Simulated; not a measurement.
# CuCH₂ (doublet): from Hartree-Fock to the top rungs at distance Cu1–C2 = 2.008 Å, def2-SVP

Aim: climb from Hartree-Fock through coupled cluster and multireference methods for CuCH₂ (doublet) at one geometry and basis, and see what each rung misses.

Method: def2-SVP, core rule «outside noble gas», up to 10 orbitals frozen; program: unnamed code, Gaussian basis.

To be run: UHF; CCSD(T) on ROHF; CCSD(T) on UHF; CISD as a restricted active space (open shells left free, so some higher excitations enter); CCSDT(Q) on ROHF; CCSDT(Q) on UHF; CASSCF and MRCISD+Q, 3 electrons in 3 orbitals; CASSCF and NEVPT2, 3 electrons in 3 orbitals; CASSCF and MRCISD+Q, 17 electrons in 12 orbitals; CASSCF and NEVPT2, 17 electrons in 12 orbitals.

1 further run of the same task is left out (for a known fault of the program). Runs told in other sessions of the task aren't counted.

### 1 The system

The geometry derives from a PBE0/def2-TZVP stationary point (not a proven minimum). One bond is set to the value named and the two fragments are kept rigid.

4 atoms, charge 0, spin multiplicity 2.

Atoms are counted from 1 here; the program's logs count them from 0.

Bond lengths: Cu1–C2 2.008 Å, C2–H3 1.088 Å, C2–H4 1.088 Å. Angles: Cu1–C2–H3 122.4°, Cu1–C2–H4 122.4°, H3–C2–H4 115.3°.

In the tables R marks a restricted open-shell determinant and U an unrestricted one; 'pair' is the active space of 3 electrons in 3 orbitals; 'valence' is the active space of 17 electrons in 12 orbitals; energies count from the table's Hartree-Fock row.

### 2 UHF

Contents of in.yaml:

```yaml
crystal:
  periodic: [false, false, false]
  atoms:
    - {symbol: Cu, position_ang: [0.000000, 0.000000, 0.378213]}
    - {symbol: C, position_ang: [0.000000, 0.000000, -1.629787]}
    - {symbol: H, position_ang: [0.000000, 0.918804, -2.211939]}
    - {symbol: H, position_ang: [0.000000, -0.918804, -2.211939]}
basis:
  gaussian: {orbitals: def2-SVP}
magnetization: {spin_polarized: true, initial_magnetization: 1}
hamiltonian: {xc: hf}
output: {orbitals: {seedname: orbitals}}
```

On the command line:

```
$ dft run in.yaml --threads 1 --pin off --events-out ev --progress --plain --max-ram 2560MiB --backend cpu
```

Log:

```text
Functional definition: HF
  name "HF"
  cite "Fock, Z. Phys. 61, 126 (1930) doi:10.1007/BF01340294"
  parent pbe
  exchange = exact_x
  correlation = 0
600 factors; integrals over basis functions are off by at most 9.0e-4 eV
mean field evaluation 1: about -45646.5482 eV, gradient 3.4e1 eV
mean field evaluation 2: about -45646.6153 eV, gradient 3.4e1 eV
mean field evaluation 4: about -45650.2501 eV, gradient 1.9e0 eV
mean field evaluation 8: about -45650.3478 eV, gradient 2.4e-1 eV
mean field evaluation 16: about -45650.3529 eV, gradient 2.4e-5 eV
mean field evaluation 32: about -45649.7567 eV, gradient 1.8e-5 eV
mean field evaluation 64: about -45639.4235 eV, gradient 3.2e1 eV
mean field evaluation 96: about -45646.0139 eV, gradient 1.4e1 eV
mean field evaluation 128: about -45649.3342 eV, gradient 1.0e-2 eV
mean field evaluation 160: about -45649.2679 eV, gradient 9.4e-2 eV
mean field evaluation 192: about -45649.8525 eV, gradient 1.6e-1 eV
mean field evaluation 224: about -45649.4740 eV, gradient 7.9e-1 eV
mean field evaluation 256: about -45649.3344 eV, gradient 1.6e-2 eV
mean field evaluation 288: about -45649.6807 eV, gradient 1.0e0 eV
mean field evaluation 320: about -45649.8461 eV, gradient 1.5e0 eV
mean field -45650.35286971 eV, -1677.6195250413 hartree, gradient 2.4e-5 eV, S^2 0.800479; 7 other end points of the search recorded, 0 dependent functions left out
reference -45650.35286971 eV, -1677.6195250413 hartree; 19, 18 occupied and 36, 37 virtual orbitals, 600 factors
Total energy: -45650.35286971 eV, -1677.6195250413 hartree
```

Wall time 4.5 s (1 thread of AMD EPYC 7R13, shared host).

From the report: ⟨S²⟩ of the determinant 0.800 (pure doublet: 0.75).

### 3 CCSD(T) on ROHF

Edit in.yaml of step 2 so:

```diff
@@ -9,4 +9,3 @@
   gaussian: {orbitals: def2-SVP}
-magnetization: {spin_polarized: true, initial_magnetization: 1}
-hamiltonian: {xc: hf}
-output: {orbitals: {seedname: orbitals}}
+magnetization: {spin_polarized: false, initial_magnetization: 1}
+correlation: {method: ccsd_t, electrons: outside_noble_gas}
```

Same command.

Log, cut to the lines that bear on the results:

```text
Functional definition: HF
  name "HF"
  cite "Fock, Z. Phys. 61, 126 (1930) doi:10.1007/BF01340294"
  parent pbe
[...]
600 factors; integrals over basis functions are off by at most 9.0e-4 eV
[...]
mean field -45650.22087011 eV, -1677.6146741456 hartree, gradient 1.2e-6 eV, S^2 0.750000; 10 other end points of the search recorded, 0 dependent functions left out
[...]
determinant -45650.22087011 eV, -1677.6146741456 hartree, with singles and doubles -45661.52071271 eV, -1678.0299357016 hartree
determinant -45648.14078230 eV, -1677.5382323286 hartree, with singles and doubles -45659.36637030 eV, -1677.9507650783 hartree
determinant -45647.48029369 eV, -1677.5139598197 hartree, with singles and doubles -45658.97894408 eV, -1677.9365274275 hartree
determinant -45647.43706402 eV, -1677.5123711584 hartree, with singles and doubles -45660.66161301 eV, -1677.9983643701 hartree
[...]
determinant -45646.83819904 eV, -1677.4903632763 hartree, with singles and doubles -45658.11825794 eV, -1677.9048977952 hartree
determinant -45646.34768800 eV, -1677.4723373282 hartree, with singles and doubles -45655.91831440 eV, -1677.8240513612 hartree
determinant -45646.34000615 eV, -1677.4720550254 hartree, with singles and doubles -45655.86308870 eV, -1677.8220218544 hartree
10 core orbitals not correlated: weight in the atoms' cores, before any rotation towards them, 1.000 or more for the frozen orbitals, at most 0.000 for the correlated occupied ones
reference -45650.22087011 eV, -1677.6146741456 hartree; 9, 8 occupied and 36, 37 virtual orbitals, 600 factors
second order -11.67766367 eV of doubles, -0.06480367 eV of singles
cycle   1  -11.30073027 eV  change   -8.9e-4 eV  update   7.6e-3
[...]
cycle  11  -11.30676578 eV  change    8.4e-6 eV  update   1.7e-5
perturbative correction -0.46384626 eV, -0.0170460357 hartree
Total energy: -45661.99148216 eV, -1678.0472361598 hartree
```

Run time: 18 s. Hardware: 1 thread of AMD EPYC 7R13, shared host.

From the report: correlation -11.7706 eV; T1 0.039; largest double amplitude 0.05.

### 4 CCSD(T) on UHF

Edit in.yaml of step 3 so:

```diff
@@ -9,3 +9,3 @@
   gaussian: {orbitals: def2-SVP}
-magnetization: {spin_polarized: false, initial_magnetization: 1}
+magnetization: {spin_polarized: true, initial_magnetization: 1}
 correlation: {method: ccsd_t, electrons: outside_noble_gas}
```

The command is unchanged.

Log, cut to the lines that bear on the results:

```text
Functional definition: HF
  name "HF"
  cite "Fock, Z. Phys. 61, 126 (1930) doi:10.1007/BF01340294"
  parent pbe
[...]
600 factors; integrals over basis functions are off by at most 9.0e-4 eV
[...]
mean field -45650.35286971 eV, -1677.6195250413 hartree, gradient 6.7e-6 eV, S^2 0.800480; 31 other end points of the search recorded, 0 dependent functions left out
determinant -45650.35286971 eV, -1677.6195250413 hartree, with singles and doubles -45661.52042474 eV, -1678.0299251190 hartree
determinant -45650.05873482 eV, -1677.6087157835 hartree, with singles and doubles -45659.18517141 eV, -1677.9441061420 hartree
determinant -45649.85317810 eV, -1677.6011617134 hartree, with singles and doubles -45659.23708219 eV, -1677.9460138279 hartree
determinant -45649.84399362 eV, -1677.6008241900 hartree, with singles and doubles -45661.39684010 eV, -1678.0253834674 hartree
[...]
determinant -45648.15966896 eV, -1677.5389264003 hartree, with singles and doubles -45659.36566058 eV, -1677.9507389968 hartree
determinant -45646.94377467 eV, -1677.4942431094 hartree, with singles and doubles -45658.11927269 eV, -1677.9049350866 hartree
determinant -45650.35286971 eV, -1677.6195250413 hartree, with singles and doubles -45661.52912077 eV, -1678.0302446923 hartree
determinant -45649.84399362 eV, -1677.6008241900 hartree, with singles and doubles -45661.47374176 eV, -1678.0282095513 hartree
10 core orbitals not correlated: weight in the atoms' cores, before any rotation towards them, 1.000 or more for the frozen orbitals, at most 0.000 for the correlated occupied ones
reference -45650.35286971 eV, -1677.6195250413 hartree; 9, 8 occupied and 36, 37 virtual orbitals, 600 factors
second order -11.60819792 eV of doubles, -0.00000000 eV of singles
cycle   1  -11.17625968 eV  change   -8.6e-6 eV  update   3.2e-6
perturbative correction -0.46198599 eV, -0.0169776719 hartree
Total energy: -45661.99111538 eV, -1678.0472226809 hartree
```

It took 43 s on 1 thread of AMD EPYC 7R13, shared host.

From the report: ⟨S²⟩ of the determinant 0.800 (pure doublet: 0.75); correlation -11.6382 eV; T1 0.037; largest double amplitude 0.05.

### 5 CISD as a restricted active space (open shells left free, so some higher excitations enter)

Edit in.yaml of step 4 so:

```diff
@@ -9,3 +9,3 @@
   gaussian: {orbitals: def2-SVP}
-magnetization: {spin_polarized: true, initial_magnetization: 1}
-correlation: {method: ccsd_t, electrons: outside_noble_gas}
+magnetization: {spin_polarized: false, initial_magnetization: 1}
+correlation: {active_space: {ras: {orbitals: [8, 1, 36], electrons: 17, max_holes: 2, max_particles: 2}, fixed_orbitals: true}}
```

Launched as before.

Log, cut to the lines that bear on the results:

```text
Functional definition: HF
  name "HF"
  cite "Fock, Z. Phys. 61, 126 (1930) doi:10.1007/BF01340294"
  parent pbe
[...]
600 factors; integrals over basis functions are off by at most 9.0e-4 eV
[...]
mean field -45650.22087011 eV, -1677.6146741456 hartree, gradient 1.2e-6 eV, S^2 0.750000; 8 other end points of the search recorded, 0 dependent functions left out
reference -45650.22087011 eV, -1677.6146741456 hartree; 19, 18 occupied and 36, 37 virtual orbitals, 600 factors
state -45660.51424078 eV, -1677.9929485405 hartree
Total energy: -45660.51424078 eV, -1677.9929485405 hartree
```

Run time: 19 s. Hardware: 1 thread of AMD EPYC 7R13, shared host.

From the report: 54,866 determinants.

### 6 CCSDT(Q) on ROHF

Edit in.yaml of step 5 so:

```diff
@@ -10,2 +10,2 @@
 magnetization: {spin_polarized: false, initial_magnetization: 1}
-correlation: {active_space: {ras: {orbitals: [8, 1, 36], electrons: 17, max_holes: 2, max_particles: 2}, fixed_orbitals: true}}
+correlation: {method: ccsdt_q, electrons: outside_noble_gas}
```

On the command line:

```
$ dft run in.yaml --threads 2 --pin off --events-out ev --progress --plain --max-ram 15360MiB --backend cuda --devices 0, --max-vram 18GiB
```

Log, cut to the lines that bear on the results:

```text
Functional definition: HF
  name "HF"
  cite "Fock, Z. Phys. 61, 126 (1930) doi:10.1007/BF01340294"
  parent pbe
[...]
1033 factors; integrals over basis functions are off by at most 2.2e-7 eV
[...]
mean field -45650.22103926 eV, -1677.6146803615 hartree, gradient 2.8e-6 eV, S^2 0.750000; 10 other end points of the search recorded, 0 dependent functions left out
[...]
determinant -45650.22103926 eV, -1677.6146803615 hartree, with singles and doubles -45661.52088402 eV, -1678.0299419971 hartree
determinant -45648.14095252 eV, -1677.5382385841 hartree, with singles and doubles -45659.36654481 eV, -1677.9507714914 hartree
determinant -45647.48041254 eV, -1677.5139641873 hartree, with singles and doubles -45658.97915098 eV, -1677.9365350308 hartree
determinant -45647.43718934 eV, -1677.5123757640 hartree, with singles and doubles -45660.66163891 eV, -1677.9983653219 hartree
[...]
determinant -45646.83839600 eV, -1677.4903705148 hartree, with singles and doubles -45658.11848226 eV, -1677.9049060387 hartree
determinant -45646.34781699 eV, -1677.4723420684 hartree, with singles and doubles -45655.91846190 eV, -1677.8240567819 hartree
determinant -45646.34013386 eV, -1677.4720597187 hartree, with singles and doubles -45655.86323366 eV, -1677.8220271813 hartree
10 core orbitals not correlated: weight in the atoms' cores, before any rotation towards them, 1.000 or more for the frozen orbitals, at most 0.000 for the correlated occupied ones
reference -45650.22103926 eV, -1677.6146803615 hartree; 9, 8 occupied and 36, 37 virtual orbitals, 1033 factors
second order -11.67769498 eV of doubles, -0.06480327 eV of singles
cycle   1  -10.65161057 eV  change     1.1e0 eV  update   1.5e-1
[...]
cycle  30  -11.79167650 eV  change   -1.6e-8 eV  update   1.8e-6
perturbative correction 0.07752749 eV, 0.0028490828 hartree
Total energy: -45661.93518827 eV, -1678.0451673975 hartree
```

It took 20 s on 1 × H100 (card shared with other runs) with 2 threads of AMD EPYC 7R13, shared host; peak host memory 0.97 GiB.

From the report: correlation -11.7141 eV; T1 0.037; largest double amplitude 0.06.

### 7 CCSDT(Q) on UHF

Edit in.yaml of step 6 so:

```diff
@@ -9,3 +9,3 @@
   gaussian: {orbitals: def2-SVP}
-magnetization: {spin_polarized: false, initial_magnetization: 1}
+magnetization: {spin_polarized: true, initial_magnetization: 1}
 correlation: {method: ccsdt_q, electrons: outside_noble_gas}
```

Launched as before.

Log, cut to the lines that bear on the results:

```text
Functional definition: HF
  name "HF"
  cite "Fock, Z. Phys. 61, 126 (1930) doi:10.1007/BF01340294"
  parent pbe
[...]
1033 factors; integrals over basis functions are off by at most 2.2e-7 eV
[...]
mean field -45650.35303604 eV, -1677.6195311536 hartree, gradient 8.7e-6 eV, S^2 0.800477; 32 other end points of the search recorded, 0 dependent functions left out
determinant -45650.35303604 eV, -1677.6195311536 hartree, with singles and doubles -45661.52059707 eV, -1678.0299314522 hartree
determinant -45650.05891406 eV, -1677.6087223704 hartree, with singles and doubles -45659.18535697 eV, -1677.9441129612 hartree
determinant -45649.85336751 eV, -1677.6011686741 hartree, with singles and doubles -45659.23726972 eV, -1677.9460207197 hartree
determinant -45649.84415417 eV, -1677.6008300902 hartree, with singles and doubles -45661.39700861 eV, -1678.0253896598 hartree
[...]
determinant -45646.94397034 eV, -1677.4942503000 hartree, with singles and doubles -45658.11949459 eV, -1677.9049432411 hartree
determinant -45650.35303604 eV, -1677.6195311536 hartree, with singles and doubles -45661.52929262 eV, -1678.0302510077 hartree
determinant -45649.84415417 eV, -1677.6008300902 hartree, with singles and doubles -45661.47390604 eV, -1678.0282155883 hartree
10 core orbitals not correlated: weight in the atoms' cores, before any rotation towards them, 1.000 or more for the frozen orbitals, at most 0.000 for the correlated occupied ones
reference -45650.35303604 eV, -1677.6195311536 hartree; 9, 8 occupied and 36, 37 virtual orbitals, 1033 factors
second order -11.60823025 eV of doubles, -0.00000000 eV of singles
cycle   1  -10.51528013 eV  change     1.1e0 eV  update   1.5e-1
[...]
cycle  33  -11.66012407 eV  change    1.0e-6 eV  update   1.1e-6
perturbative correction 0.04827269 eV, 0.0017739886 hartree
Total energy: -45661.96488742 eV, -1678.0462588211 hartree
```

Wall time 34 s (1 × H100 (card shared with other runs) with 2 threads of AMD EPYC 7R13, shared host); peak host memory 0.91 GiB.

From the report: ⟨S²⟩ of the determinant 0.800 (pure doublet: 0.75); correlation -11.6119 eV; T1 0.035; largest double amplitude 0.06.

(Continued in part 2 of 2.)
